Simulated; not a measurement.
Crystal: VCrC2.

```
Cr V C
1.0
     1.46063    0.84330    4.73939
    -1.46063    0.84330    4.73939
     0.00000   -1.68659    4.73939
Cr V C
1 1 2
Direct
  0.50000 0.50000 0.50000
  0.00000 0.00000 0.00000
  0.24876 0.24876 0.24876
  0.75124 0.75124 0.75124
```

The cell comes from a database or a generator and needn't be the stable form of this composition.

Base run:

- Program: an electronic-structure code
- Functional: PBE
- Potentials or basis: built-in PAW
- Cutoff: 420 eV (not typed: the program's choice for these potentials)
- k mesh: 9 × 9 × 9
- Occupations: fermi-dirac, width 0.05 eV
- Spin: collinear spin, ferromagnetic start
- Starting moments: [4.5, 3.0, 0.0, 0.0] μB
- Fixed moment: 7.5 μB

Its results: pressure 68.7 GPa; site moments Cr +2.69; V +1.80; C +0.66 μB; largest force 0.153 eV/Å.

Problem. The run is repeated on the same cell with these changes: fixed moment from 7.5 μB to 3.8 μB; moments at the start from [4.5, 3.0, 0.0, 0.0] to [2.28, 1.52, 0.0, 0.0]. What comes out?

Solution. Pressure 17.8 GPa; site moments Cr +1.98; V +0.94; C +0.07 μB; largest force 0.180 eV/Å.

Caveats: the total moment is fixed, so each spin has its own Fermi level; the thresholds are loose for stress; the pressure on the cell as given is tens of GPa (some runs).

Timing: of two timed runs behind this (PBE single point; inputs of 4 atoms), the shorter needed 2.2 s of wall time and the longer 2.3 s, on 2 threads of AMD EPYC 9R45 (Zen 5). Launch command: `dft run input.yaml --threads 2 --pin off --max-ram 5632MiB --backend cpu --events-out ev --progress --plain --runs-dir out`. The hosts were shared, and the program was a development build.
